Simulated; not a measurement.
# Se (P3_221): band gap under exact exchange in Python

Aim: the band gap under exact exchange, for Se (P3_221), run from a script.

Computed with an electronic-structure code, driven from Python. The levels of theory stand in the script.

## (1) The system

It takes space group P3_221 (No. 154, trigonal). The conventional cell has a = 4.355 Å, b = 4.355 Å, c = 4.949 Å, α = 90.00°, β = 90.00°, γ = 120.00°. Se (site symmetry 2) has 2 Se at 2.32 Å as nearest neighbours.

The script holds or builds the structure itself.

## (2) Script

File hybrid_se.py:

```python
'''Band gap of Se from semilocal and hybrid functionals.'''

import logging
import sys

import dft as az
import numpy as np

logging.basicConfig(stream=sys.stdout, format='%(levelname)s:%(name)s:%(message)s')
logger = logging.getLogger('se')
logger.setLevel(logging.INFO)


def count_gap(report):
    # lowest empty less highest filled band, counting bands; zero where they overlap
    return max(report.get('gap_by_band_count_ev') or 0.0, 0.0)

lattice = az.Lattice.of(
    (4.35517, 0.0, 0.0),
    (-2.177585, 3.771688, 0.0),
    (0.0, 0.0, 4.94945),
)
sites = [
    ('Se', (0.217, 0.0, 1 / 6)),
    ('Se', (0.0, 0.217, 5 / 6)),
    ('Se', (0.783, 0.783, 0.5)),
]
crystal = az.Crystal(lattice=lattice)
for symbol, position in sites:
    crystal = crystal.atom(symbol, position)

calc = (
    crystal.calculation()
    .kpoints(3, center='monkhorst-pack')
    .accuracy('high')
    .eigensolver('davidson')
    .scf(extra_bands=12)
    .occupations('Fixed')
    .band_table()
)
rows = []
for value in ['pbe', 'hse06', 'b3lyp']:
    data = calc.functional(value).run(threads=1, pin='off').report
    width = data['fermi_energy_ev'] - min(e for e in data['eigenvalues_ev'][0] if e > data['fermi_energy_ev'] - 10)
    rows.append((value, count_gap(data), width, data.get('hybrid', {}).get('n_outer', 0), data['n_iterations']))
lines = [','.join(['functional', 'gap by band count eV', 'E_F less lowest level within 10 eV (first k)', 'exchange loops', 'iterations'])] + [','.join(f'{v:.4f}' if isinstance(v, float) else str(v) for v in row) for row in rows]
print('\n'.join(lines))
with open('hybrid.csv', 'w') as handle:
    handle.write('\n'.join(lines) + '\n')
```

## (3) The input behind the calls

The engine receives this input (first run):

```yaml
crystal:
  lattice:
    - [4.35517, 0.0, 0.0]
    - [-2.177585, 3.771688, 0.0]
    - [0.0, 0.0, 4.94945]
  atoms:
    - { symbol: Se, position: [0.217, 0.0, 0.16666666666666666] }
    - { symbol: Se, position: [0.0, 0.217, 0.8333333333333334] }
    - { symbol: Se, position: [0.783, 0.783, 0.5] }
accuracy: high
kpoints:
  mp_grid:
    grid: [3, 3, 3]
    shift: [0.0, 0.0, 0.0]
hamiltonian:
  xc: pbe
scf:
  n_extra_bands: 12
  occupations:
    method: fixed
  eigensolver:
    kind: davidson
output:
  eigenvalues: true
```

## (4) Launch

Run with:

```bash
$ python hybrid_se.py
```

Standard output:

```text
DeckWarning: basis.ecutwfc = 420 eV, auto-derived from the records' recommended cutoffs: set by Se (normal level)
functional,gap by band count eV,E_F less lowest level within 10 eV (first k),exchange loops,iterations
pbe,1.6923,3.7506,0,6
hse06,2.5191,3.9497,2,11
b3lyp,2.9301,3.8939,2,12
```

(Warnings from the package without file and line.)

It took 39 s on 1 thread of Arm Neoverse V1, shared host; peak memory 0.77 GiB.

## (5) Inputs of later runs

The engine's inputs for the other runs:

Run 2, against run 1:

```diff
@@ -16 +16 @@
-  xc: pbe
+  xc: hse06
```

Run 3, against run 1:

```diff
@@ -16 +16 @@
-  xc: pbe
+  xc: b3lyp
```

## (6) The runs side by side

From the records of these 3 runs:

| run | functional | energy (eV/atom) | gap on the mesh (eV) | SCF cycles | CPU time (s) |
| --- | --- | --- | --- | --- | --- |
| 1 | pbe | -5469.0318 | 1.69 | 6 | 3 |
| 2 | hse06 | -5470.4578 | 2.52 | 11 | 17 |
| 3 | b3lyp | -5479.1349 | 2.93 | 12 | 17 |

Totals hang on functional and potentials, so only runs at one level compare.

## (7) Outcome

| quantity | value |
| --- | --- |
| runs compared | 3 |
| gap on the mesh | 1.69 (pbe) to 2.93 eV (b3lyp) |

What this shows: PBE gives 1.69 eV, HSE06 gives 2.52 eV and B3LYP gives 2.93 eV. The widest is 1.24 eV above the narrowest. Along an axis with an odd division the mesh misses the point at one half; a gap read on a finite mesh is an upper bound on this functional's gap. Energy and stress may still move on a finer k-point mesh. Gaps and levels are Kohn-Sham values on a finite set of k-points. Gaps are read on a coarse mesh, so the true band edges can lie between its points.
